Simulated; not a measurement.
**LiTa: a trial structure relaxed**

Aim: relax a trial structure of LiTa and see where it ends, then test the end with a random kick.

Method: DFT PBE, scalar-relativistic, plane waves, PAW.

## (1) The system as given

It takes space group Fm-3m (No. 225, cubic). The conventional cell has a = 4.679 Å, b = 4.679 Å, c = 4.679 Å, α = 90.00°, β = 90.00°, γ = 90.00°. Li (site symmetry m-3m) is surrounded by 6 Ta at 2.34 Å. Ta (site symmetry m-3m) is surrounded by 6 Li at 2.34 Å.

Structure file:

```cif
data_structure
_symmetry_space_group_name_H-M 'P 1'
_symmetry_Int_Tables_number 1
_cell_length_a 3.3088
_cell_length_b 3.3088
_cell_length_c 3.3088
_cell_angle_alpha 60.000
_cell_angle_beta 60.000
_cell_angle_gamma 60.000
_cell_volume 25.61
loop_
_atom_site_label
_atom_site_type_symbol
_atom_site_fract_x
_atom_site_fract_y
_atom_site_fract_z
_atom_site_occupancy
Li1 Li 0.00000 0.00000 0.00000 1
Ta1 Ta 0.50000 0.50000 0.50000 1
```

A structure generator made this guess: species swapped into a database cell of NdS (Fm-3m, No. 225), with Li on the Nd sites and Ta on the S sites. Lengths come from tabulated atomic sizes and are only a guess.

## (2) A first look at the guess

The input, input.yaml:

```yaml
crystal:
  lattice:
    - [0.0, 2.33964602, 2.33964602]
    - [2.33964602, 0.0, 2.33964602]
    - [2.33964602, 2.33964602, 0.0]
  atoms:
    - { symbol: Li, position: [0.0, 0.0, 0.0] }
    - { symbol: Ta, position: [0.5, 0.5, 0.5] }
basis:
  ecutwfc: 420
kpoints:
  mp_grid: { grid: [6, 6, 6] }
hamiltonian:
  xc: pbe
scf:
  occupations: { method: gaussian, width: 0.1 }
  lower_state_search: "off"
output:
  forces: true
  stress: true
  eigenvalues: true
```

The run is started by

```bash
$ dft run input.yaml --threads 1 --pin off --max-ram 2048MiB --backend cpu --events-out ev --progress --plain --runs-dir out
```

Log, shortened:

```text
[...]
SCF converged after 6 iterations
Free energy (F): -10133.711968 eV
[...]
E sigma→0 (E₀):  -10133.703411 eV
Entropy (-TS):   -0.017114 eV (-8.557 meV/atom)
Fermi energy:    14.620525 eV
[...]
--- Forces (eV/Å), atoms counted from 1 ---
  atom   1  Li    -0.00000000    -0.00000000     0.00000000
  atom   2  Ta     0.00000000     0.00000000    -0.00000000
[...]
--- Stress (GPa, compression-positive) ---
       27.559217       0.000000       0.000000
        0.000000      27.559217       0.000000
        0.000000       0.000000      27.559217
  P = ⅓ Tr σ = 27.5592 GPa (275.592 kbar)
--- Band table (eV; the first three rows and the last of 16) ---
  k-point 0: bands = ["-52.6446", "-30.1115", "-19.0120", "-19.0120", "-19.0120", "8.2228", "15.0790", "15.0790", "15.0790", "16.8065", "16.8065", "24.1554"]
[...]
```

Wall time 1.3 s (1 thread of Intel Xeon 6975P-C (Granite Rapids), shared host); peak memory 0.32 GiB.

From the probe: pressure 27.6 GPa, largest force 0.00 eV/Å, gap on this mesh none (metal). A guess like this is first relaxed loosely on the coarse mesh.

## (3) Rough relaxation on the coarse mesh

Changes to input.yaml since step 2:

```diff
@@ -21 +21,6 @@
   eigenvalues: true
+relax:
+  adjacent_minimum: "off"
+  f_tol: 0.04
+  max_steps: 70
+  cell: { stress_tol: 0.4 }
```

The run is started by

```bash
$ dft run input.yaml --threads 1 --pin off --max-ram 2048MiB --backend cpu --events-out ev --progress --plain --runs-dir out
```

Log:

```text
Warning: RAYON_NUM_THREADS=1 ignored (pool sized by the plan → 1); use --threads N
Engine: dft, x86_64-unknown-linux-gnu
Pseudopotentials: kind: paw
Pseudopotential: Li, paw, valence charge 3, recommended cutoff 420 eV (normal), Li.paw
Pseudopotential: Ta, paw, valence charge 13, recommended cutoff 420 eV (normal), Ta.paw
Functional definition: PBE
  parameter kappa = 0.804
  parameter beta = 0.06672455060314922
  exchange = pbe_x(kappa = kappa, mu = beta*pi^2/3)
  correlation = pbe_c(beta = beta)
Crystal: 2 atoms, lattice volume = 25.614 Å³
Basis set: ecut = 420 eV, 531 PW (Γ), exchange–correlation on 48×48×48 points (8 copies of the dense FFT grid, shifted against one another)
Bands: 12, of which v1, the nominal top of the filled ones, is band 8 counted from 1 (7 counted from 0)
Symmetry: 48 space group operations
Space group: Fm-3m (ITA 225), of the structure as read, at distance tolerance 2.9e-5 Å
k-points: 16 of 216
Non-local potential: Li, projectors of the file, l = 0: 3, l = 1: 2, l = 2: 1
Non-local potential: Ta, projectors of the file, l = 0: 3, l = 1: 2, l = 2: 2, l = 3: 1
PAW form: soft (Blöchl's): semilocal exchange-correlation on the pseudo side does not see the compensation charge
PAW one-centre angular grid: Li, 110 points (default); XC on 64 Gauss nodes
PAW one-centre angular grid: Ta, 590 points (default); XC on 64 Gauss nodes
Initial density: superposition of atomic densities (neutral atoms: chi_scale 0, normalization atom), corrected by the library's trained network
Initial wavefunctions: pseudopotential atomic-orbital guess
Functional: x = pbe(κ = 0.804, μ = 0.2195149727645171), c = pbe(β = 0.06672455060314922)
SCF iter   1: F=—  HF=-10133.717151 eV  |F-HF|=—  |Δ(HF+E_count)|=         —  Δρ=1.50e-2  dr2=2.79e-2  ethr=1.77e-3  ⟨swp⟩=5.2  Hψ=1068  notcnv=0
preconditioner: auto → none  [metal: Δε(μ)=0.049 eV  Ē_g=5.539 eV  σ=0.100 eV  W_gap=0.27  n_scr=8 (ndim 8)  ℏωp=18.0 eV  f_vac=0.000  D(μ)=3.58/eV (n_scr^D=58)  sad-step TF]
SCF iter   2: F=—  HF=-10133.713758 eV  |F-HF|=—  |Δ(HF+E_count)|=   3.39e-3  Δρ=8.66e-3  dr2=9.98e-3  ethr=1.74e-4  ⟨swp⟩=1.0  Hψ=320  notcnv=0
SCF iter   3: F=—  HF=-10133.712008 eV  |F-HF|=—  |Δ(HF+E_count)|=   1.75e-3  Δρ=5.71e-4  dr2=9.06e-5  ethr=6.24e-5  ⟨swp⟩=1.9  Hψ=220  notcnv=0
SCF iter   4: F=—  HF=-10133.711970 eV  |F-HF|=—  |Δ(HF+E_count)|=   3.80e-5  Δρ=1.99e-4  dr2=7.30e-6  ethr=5.66e-7  ⟨swp⟩=2.8  Hψ=312  notcnv=0
SCF iter   5: F=—  HF=-10133.711968 eV  |F-HF|=—  |Δ(HF+E_count)|=   2.36e-6  Δρ=4.13e-5  dr2=2.45e-7  ethr=4.56e-8  ⟨swp⟩=2.8  Hψ=293  notcnv=0
SCF iter   6: F=-10133.711968 eV  HF=-10133.711968 eV  |F-HF|=2.36e-9  |Δ(HF+E_count)|=   5.40e-8  Δρ=5.71e-6  dr2=4.68e-9  ethr=6.25e-10  ⟨swp⟩=5.3  Hψ=760  notcnv=0
SCF 1 converged in 6 iterations: F = -10133.711968 eV  dr2 = 4.68e-9
relax step   1: F+E_penalty+E_count = -10133.71196793 eV  Δ(F+E_penalty+E_count) = +0.000e0 eV  max|allowed force component| = 1.869e-29 eV/Å  Δτ_max = 0.0000 Å  P = +27.559 GPa  Ω = 25.614 Å³  (6 SCF iters, dr2 threshold 1.00e-7 eV, accepted)
Crystal: 2 atoms, lattice volume = 29.546 Å³
Basis set: ecut = 420 eV, 561 PW (Γ), exchange–correlation on 48×48×48 points (8 copies of the dense FFT grid, shifted against one another)
Initial density: handed on by an earlier stage of this run
Initial wavefunctions: those handed on with the density
iter 1 solved again at ethr=1.77e-5 eV; its pass at ethr=3.10e-3 eV (dr2=2.83e-3 eV) is discarded
SCF iter   1: F=—  HF=-10134.103451 eV  |F-HF|=—  |Δ(HF+E_count)|=         —  Δρ=3.47e-3  dr2=2.35e-3  ethr=1.77e-5  ⟨swp⟩=2.1  Hψ=1428  notcnv=0
preconditioner: auto → none  [insulator: Δε(μ)=0.104 eV  Ē_g=4.841 eV  σ=0.100 eV  W_gap=0.53  n_scr=8 (ndim 8)  ℏωp=16.7 eV  f_vac=0.000  D(μ)=2.26/eV (n_scr^D=26)  ε∞_Penn≈12.9]
SCF iter   2: F=—  HF=-10134.103407 eV  |F-HF|=—  |Δ(HF+E_count)|=   4.35e-5  Δρ=1.70e-3  dr2=4.29e-4  ethr=1.47e-5  ⟨swp⟩=2.3  Hψ=266  notcnv=0
SCF iter   3: F=—  HF=-10134.103476 eV  |F-HF|=—  |Δ(HF+E_count)|=   6.88e-5  Δρ=3.90e-4  dr2=4.58e-5  ethr=2.68e-6  ⟨swp⟩=2.2  Hψ=299  notcnv=0
SCF iter   4: F=—  HF=-10134.103463 eV  |F-HF|=—  |Δ(HF+E_count)|=   1.28e-5  Δρ=4.73e-5  dr2=2.80e-7  ethr=2.87e-7  ⟨swp⟩=3.0  Hψ=320  notcnv=0
SCF iter   5: F=-10134.103463 eV  HF=-10134.103463 eV  |F-HF|=5.30e-9  |Δ(HF+E_count)|=   1.55e-7  Δρ=4.60e-6  dr2=6.17e-9  ethr=1.25e-9  ⟨swp⟩=5.1  Hψ=908  notcnv=0
SCF 2 converged in 5 iterations: F = -10134.103463 eV  dr2 = 6.17e-9
relax step   2: F+E_penalty+E_count = -10134.10346347 eV  Δ(F+E_penalty+E_count) = -3.915e-1 eV  max|allowed force component| = 8.501e-30 eV/Å  Δτ_max = 0.0000 Å  P = +6.173 GPa  Ω = 29.546 Å³  energy of the carried Pulay correction = -9.251e-4 eV  (5 SCF iters, dr2 threshold 2.00e-7 eV, accepted)
Crystal: 2 atoms, lattice volume = 30.913 Å³
Basis set: ecut = 420 eV, 609 PW (Γ), exchange–correlation on 48×48×48 points (8 copies of the dense FFT grid, shifted against one another)
iter 1 solved again at ethr=1.67e-6 eV; its pass at ethr=3.10e-3 eV (dr2=2.67e-4 eV) is discarded
SCF iter   1: F=—  HF=-10134.133952 eV  |F-HF|=—  |Δ(HF+E_count)|=         —  Δρ=1.14e-3  dr2=2.90e-4  ethr=1.67e-6  ⟨swp⟩=2.2  Hψ=1367  notcnv=0
preconditioner: auto → none  [metal: Δε(μ)=0.096 eV  Ē_g=4.612 eV  σ=0.100 eV  W_gap=0.50  n_scr=8 (ndim 8)  ℏωp=16.4 eV  f_vac=0.000  D(μ)=2.37/eV (n_scr^D=26)]
SCF iter   2: F=—  HF=-10134.133907 eV  |F-HF|=—  |Δ(HF+E_count)|=   4.43e-5  Δρ=5.73e-4  dr2=5.57e-5  ethr=1.67e-6  ⟨swp⟩=2.1  Hψ=237  notcnv=0
SCF iter   3: F=—  HF=-10134.133898 eV  |F-HF|=—  |Δ(HF+E_count)|=   8.97e-6  Δρ=1.23e-4  dr2=5.48e-6  ethr=3.48e-7  ⟨swp⟩=2.4  Hψ=290  notcnv=0
SCF iter   4: F=-10134.133897 eV  HF=-10134.133897 eV  |F-HF|=1.92e-8  |Δ(HF+E_count)|=   1.59e-6  Δρ=1.82e-5  dr2=3.28e-8  ethr=1.25e-9  ⟨swp⟩=3.8  Hψ=904  notcnv=0
SCF 3 converged in 4 iterations: F = -10134.133897 eV  dr2 = 3.28e-8
relax step   3: F+E_penalty+E_count = -10134.13389678 eV  Δ(F+E_penalty+E_count) = -3.043e-2 eV  max|allowed force component| = 1.438e-29 eV/Å  Δτ_max = 0.0000 Å  P = +1.215 GPa  Ω = 30.913 Å³  energy of the carried Pulay correction = -1.217e-3 eV  (4 SCF iters, dr2 threshold 2.00e-7 eV, accepted)
Crystal: 2 atoms, lattice volume = 31.268 Å³
iter 1 solved again at ethr=1.24e-7 eV; its pass at ethr=3.10e-3 eV (dr2=1.98e-5 eV) is discarded
SCF iter   1: F=—  HF=-10134.135282 eV  |F-HF|=—  |Δ(HF+E_count)|=         —  Δρ=2.95e-4  dr2=2.01e-5  ethr=1.24e-7  ⟨swp⟩=3.1  Hψ=1293  notcnv=0
preconditioner: auto → none  [metal: Δε(μ)=0.095 eV  Ē_g=4.560 eV  σ=0.100 eV  W_gap=0.49  n_scr=8 (ndim 8)  ℏωp=16.3 eV  f_vac=0.000  D(μ)=2.40/eV (n_scr^D=26)]
SCF iter   2: F=—  HF=-10134.135273 eV  |F-HF|=—  |Δ(HF+E_count)|=   9.57e-6  Δρ=1.47e-4  dr2=3.44e-6  ethr=1.24e-7  ⟨swp⟩=2.2  Hψ=244  notcnv=0
SCF iter   3: F=—  HF=-10134.135273 eV  |F-HF|=—  |Δ(HF+E_count)|=   1.45e-7  Δρ=3.59e-5  dr2=3.92e-7  ethr=2.15e-8  ⟨swp⟩=2.4  Hψ=297  notcnv=0
SCF iter   4: F=-10134.135273 eV  HF=-10134.135273 eV  |F-HF|=1.04e-9  |Δ(HF+E_count)|=   7.23e-8  Δρ=4.47e-6  dr2=2.03e-9  ethr=1.25e-9  ⟨swp⟩=5.2  Hψ=900  notcnv=0
SCF 4 converged in 4 iterations: F = -10134.135273 eV  dr2 = 2.03e-9
relax step   4: F+E_penalty+E_count = -10134.13527270 eV  Δ(F+E_penalty+E_count) = -1.376e-3 eV  max|allowed force component| = 5.604e-30 eV/Å  Δτ_max = 0.0000 Å  P = +0.105 GPa  Ω = 31.268 Å³  energy of the carried Pulay correction = -1.290e-3 eV  (4 SCF iters, dr2 threshold 2.00e-7 eV, accepted)
Initial wavefunctions: pseudopotential atomic-orbital guess (no wavefunctions were taken with the density)
iter 1 solved again at ethr=1.24e-7 eV; its pass at ethr=3.10e-3 eV (dr2=1.99e-5 eV) is discarded
SCF iter   1: F=—  HF=-10134.137185 eV  |F-HF|=—  |Δ(HF+E_count)|=         —  Δρ=7.69e-4  dr2=8.68e-6  ethr=1.24e-7  ⟨swp⟩=2.6  Hψ=1514  notcnv=0
preconditioner: auto → none  [metal: Δε(μ)=0.094 eV  Ē_g=4.560 eV  σ=0.100 eV  W_gap=0.49  n_scr=8 (ndim 8)  ℏωp=16.3 eV  f_vac=0.000  D(μ)=2.40/eV (n_scr^D=26)]
SCF iter   2: F=—  HF=-10134.137463 eV  |F-HF|=—  |Δ(HF+E_count)|=   2.78e-4  Δρ=3.81e-4  dr2=1.94e-6  ethr=5.42e-8  ⟨swp⟩=1.1  Hψ=201  notcnv=0
SCF iter   3: F=—  HF=-10134.137556 eV  |F-HF|=—  |Δ(HF+E_count)|=   9.29e-5  Δρ=1.41e-5  dr2=5.75e-9  ethr=1.21e-8  ⟨swp⟩=2.0  Hψ=317  notcnv=0
SCF iter   4: F=—  HF=-10134.137556 eV  |F-HF|=—  |Δ(HF+E_count)|=   1.26e-7  Δρ=2.39e-6  dr2=1.83e-9  ethr=8.00e-12  ⟨swp⟩=5.2  Hψ=701  notcnv=0
SCF iter   5: F=-10134.137556 eV  HF=-10134.137556 eV  |F-HF|=1.11e-10  |Δ(HF+E_count)|=  5.66e-10  Δρ=5.66e-7  dr2=1.69e-11  ethr=8.00e-12  ⟨swp⟩=4.1  Hψ=555  notcnv=0
SCF 5 converged in 5 iterations: F = -10134.137556 eV  dr2 = 1.69e-11
relax step   5: F+E_penalty+E_count = -10134.13755581 eV  Δ(F+E_penalty+E_count) = -2.283e-3 eV  max|allowed force component| = 7.474e-30 eV/Å  Δτ_max = 0.0000 Å  P = +0.154 GPa  Ω = 31.268 Å³  stress off target by 1.54e-1 GPa  SCF on the basis re-selected at this cell (its energy is not comparable with the rows above)  (5 SCF iters)
basis re-selected at this cell: Δ(F+E_penalty+E_count) = -2.283e-3 eV, ΔP = +0.049 GPa vs the last step (what re-selecting the basis moved, of the pressure what is left beyond the Pulay correction that the steps carried, after the strain that the cell walked since its last selection, with what the two solves' SCF thresholds leave and, on support functions, any second-order correction that the steps lacked; it is no measure of the basis error at this ecutwfc). This SCF's stress stands 1.54e-1 GPa from its target on what of the cell is left free (relax.cell.stress_tol is 4.00e-1 GPa) and its largest allowed force component is 7.47e-30 eV/Å (relax.f_tol is 4.00e-2 eV/Å): within both
SCF converged after 5 iterations
Free energy (F): -10134.137556 eV
Harris-Foulkes:  -10134.137556 eV  (|F-HF|=1.11e-10)
Internal energy: -10134.125571 eV  (E = F + TS)
E sigma→0 (E₀):  -10134.131563 eV
Entropy (-TS):   -0.011985 eV (-5.993 meV/atom)
Fermi energy:    11.558907 eV
--- Per-component energies (eV) ---
  E_band       = -255.356573
  E_kinetic    = 386.256103
  E_local      = -836.580706  (includes V_loc(G=0)·N_el)
  E_nonlocal   = -19.086339
  E_hartree    = 276.860506
  E_xc         = -227.399458
  E_vxc        = -215.487093  (∫ρ·V_xc dr)
  E_paw        = -8416.865860  (= ΣΔE_a)
  E_vpaw       = -124.179730  (= ΣTr[D̂ρ^β])
  E_aug_tail   = 0.000144  (compensation charges beyond the density's cutoff)
  E_ewald      = -1297.309960
  E_smearing   = -0.011985  (= −TS)
  E_closure    = -0.000000  (closes the sum)
  Σ components = -10134.137556   (vs F -10134.137556, Δ=0.00e0)
--- Forces (eV/Å), atoms counted from 1 ---
  atom   1  Li    -0.00000000     0.00000000    -0.00000000
  atom   2  Ta     0.00000000    -0.00000000     0.00000000
  max |Σ_I F_I| component: 1.45e-29 eV/Å
--- Stress (GPa, compression-positive) ---
        0.153759      -0.000000      -0.000000
       -0.000000       0.153759      -0.000000
       -0.000000      -0.000000       0.153759
  P = ⅓ Tr σ = 0.1538 GPa (1.538 kbar)
--- Band table (eV; the first three rows and the last of 16) ---
  k-point 0: bands = ["-56.3495", "-32.9722", "-22.7160", "-22.7160", "-22.7160", "5.5455", "11.9668", "11.9668", "11.9668", "13.2192", "13.2192", "20.2296"]
  k-point 1: bands = ["-56.3475", "-32.9731", "-22.7551", "-22.7223", "-22.7223", "6.0712", "11.4570", "12.0538", "12.0538", "13.0100", "13.0100", "20.0593"]
  k-point 2: bands = ["-56.3435", "-32.9749", "-22.8325", "-22.7347", "-22.7347", "7.1598", "11.1421", "11.4464", "11.4464", "13.8908", "13.8908", "18.0775"]
  k-point 15: bands = ["-56.3390", "-32.9704", "-22.8588", "-22.8087", "-22.7782", "10.0612", "10.1748", "10.7247", "12.2153", "15.2145", "15.6782", "15.9381"]
--- Relaxed structure (4 steps of the walk, 4 accepted, 1 SCFs on fresh bases) ---
  F+E_penalty+E_count = -10134.13755581 eV   max|allowed force component| = 7.474e-30 eV/Å   (the final SCF, on the basis selected at the relaxed cell)
  cell:  # Å, volume = 31.2680 Å³
    - [-6.799137056395053e-34, 2.5004793347833916, 2.5004793347833916]
    - [2.5004793347833916, -2.6750703172701844e-34, 2.5004793347833916]
    - [2.5004793347833916, 2.5004793347833916, 6.321445928311092e-34]
  atoms:
    - { symbol: Li, position: [-1.8864347077088357e-35, 2.0579287720461411e-35, 1.7149406433713015e-35] }
    - { symbol: Ta, position: [0.5, 0.5, 0.5] }
```

It took 1.6 s on 1 thread of Intel Xeon 6975P-C (Granite Rapids), shared host; peak memory 0.35 GiB.

Step by step:

| step | E - E(step 1) (eV/cell) | largest force component (eV/Å) | pressure (GPa) | volume (Å³) |
| --- | --- | --- | --- | --- |
| 1 | 0.0000 | 0.0000 | 27.56 | 25.61 |
| 2 | -0.3915 | 0.0000 | 6.17 | 29.55 |
| 3 | -0.4219 | 0.0000 | 1.22 | 30.91 |
| 4 | -0.4233 | 0.0000 | 0.10 | 31.27 |
| 5 | -0.4256 | 0.0000 | 0.15 | 31.27 |

Step 1 is the start. Step 5 repeats the geometry before it on a plane-wave basis chosen anew for that cell, so its energy need not be comparable with the rows above.

Lengths and angles in the start's conventional setting:

|  | before | after | change |
| --- | --- | --- | --- |
| a (Å) | 4.679 | 5.001 | +6.9 % |
| b (Å) | 4.679 | 5.001 | +6.9 % |
| c (Å) | 4.679 | 5.001 | +6.9 % |
| volume (Å³/atom) | 12.81 | 15.63 | +22.1 % |
| shortest distance (Å) | 2.340 | 2.500 | +6.9 % |
| space group (0.01 Å) | Fm-3m | Fm-3m | same |

Forces and stress were held to the start's 48 operations: a distortion of lower symmetry was not tested.

## (4) Full relaxation

The end of the coarse run is made exact in the group found at a tolerance of 0.06 Å and reduced to its primitive cell.

The input, input.yaml:

```yaml
crystal:
  lattice:
    - [0.0, 2.5004793348, 2.5004793348]
    - [2.5004793348, 0.0, 2.5004793348]
    - [2.5004793348, 2.5004793348, 0.0]
  atoms:
    - { symbol: Li, position: [0.0, 0.0, 0.0] }
    - { symbol: Ta, position: [0.5, 0.5, 0.5] }
basis:
  ecutwfc: 420
kpoints:
  mp_grid: { grid: [20, 20, 20] }
hamiltonian:
  xc: pbe
scf:
  occupations: { method: gaussian, width: 0.1 }
output:
  forces: true
  stress: true
  eigenvalues: true
relax:
  adjacent_minimum: "off"
  f_tol: 0.01
  max_steps: 80
  cell: { stress_tol: 0.05 }
```

The run is started by

```bash
$ dft run input.yaml --threads 1 --pin off --max-ram 2048MiB --backend cpu --events-out ev --progress --plain --runs-dir out
```

Log, shortened:

```text
Warning: RAYON_NUM_THREADS=1 ignored (pool sized by the plan → 1); use --threads N
[...]
[... 4 set-up lines as earlier in the session ...]
[...]
Crystal: 2 atoms, lattice volume = 31.268 Å³
[...]
  F+E_penalty+E_count = -10134.14113234 eV   max|allowed force component| = 4.289e-30 eV/Å   (the final SCF, on the basis selected at the relaxed cell)
  cell:  # Å, volume = 31.3515 Å³
    - [1.974456662747041e-34, 2.5027027790575, 2.5027027790575]
    - [2.5027027790575, -3.3438378965877327e-35, 2.5027027790575]
    - [2.5027027790575, 2.5027027790575, 1.1146126321959066e-35]
  atoms:
    - { symbol: Li, position: [-7.521721673791092e-38, 2.5072405584627435e-37, 5.014481115170548e-38] }
    - { symbol: Ta, position: [0.5, 0.5, 0.5] }
```

It took 9.5 s on 1 thread of Intel Xeon 6975P-C (Granite Rapids), shared host; peak memory 0.47 GiB.

Step by step:

| step | energy from step 1 (eV/cell) | largest force component (eV/Å) | pressure (GPa) | volume (Å³) |
| --- | --- | --- | --- | --- |
| 1 | 0.0000 | 0.0000 | 0.24 | 31.27 |
| 2 | 0.0000 | 0.0000 | -0.11 | 31.39 |
| 3 | 0.0000 | 0.0000 | 0.00 | 31.35 |
| 4 | -0.0001 | 0.0000 | 0.00 | 31.35 |

Step 1 is the start. Step 4 repeats the geometry before it on a plane-wave basis chosen anew for that cell, so its energy need not be comparable with the rows above.

Lengths and angles in the start's conventional setting:

|  | before | after | change |
| --- | --- | --- | --- |
| a (Å) | 5.001 | 5.005 | +0.1 % |
| b (Å) | 5.001 | 5.005 | +0.1 % |
| c (Å) | 5.001 | 5.005 | +0.1 % |
| volume (Å³/atom) | 15.63 | 15.68 | +0.3 % |
| shortest distance (Å) | 2.500 | 2.503 | +0.1 % |
| space group (0.01 Å) | Fm-3m | Fm-3m | same |

Forces and stress were held to the start's 48 operations: a distortion of lower symmetry was not tested.

## (5) Kick test: the unmoved cell on a coarse mesh

The input, input.yaml:

```yaml
crystal:
  lattice:
    - [0.0, -2.5027027791, -2.5027027791]
    - [-2.5027027791, 0.0, -2.5027027791]
    - [2.5027027791, 2.5027027791, -5.0054055581]
  atoms:
    - { symbol: Li, position: [1.0, 1.0, 0.0] }
    - { symbol: Li, position: [0.5, 0.5, 0.5] }
    - { symbol: Ta, position: [0.25, 0.25, 0.25] }
    - { symbol: Ta, position: [0.75, 0.75, 0.75] }
basis:
  ecutwfc: 420
kpoints:
  mp_grid: { grid: [8, 8, 8] }
hamiltonian:
  xc: pbe
scf:
  occupations: { method: gaussian, width: 0.2 }
  lower_state_search: "off"
output:
  forces: true
  stress: true
  eigenvalues: true
```

The run is started by

```bash
$ dft run input.yaml --threads 1 --pin off --max-ram 2048MiB --backend cpu --events-out ev --progress --plain --runs-dir out
```

Log, shortened:

```text
Warning: RAYON_NUM_THREADS=1 ignored (pool sized by the plan → 1); use --threads N
[...]
[... 4 set-up lines as earlier in the session ...]
[...]
Crystal: 4 atoms, lattice volume = 62.703 Å³
[...]
--- Stress (GPa, compression-positive) ---
        0.079081      -0.027320       0.027320
       -0.027320       0.079081       0.027320
        0.027320       0.027320       0.079081
  P = ⅓ Tr σ = 0.0791 GPa (0.791 kbar)
--- Band table (eV; the first three rows and the last of 65) ---
  k-point 0: bands = ["-56.4097", "-56.4019", "-33.0011", "-32.9974", "-22.9279", "-22.7992", "-22.7992", "-22.7750", "-22.7745", "-22.7745", "5.5132", "7.5632", "11.0767", "11.0767", "11.7808", "11.9219", "11.9221", "11.9221", "13.1678", "13.1678"]
[...]
```

It took 1.8 s on 1 thread of Intel Xeon 6975P-C (Granite Rapids), shared host; peak memory 0.42 GiB.

The cell holds 4 atoms, 2 times the relaxed one.

(Part 1 of 4 ends here.)
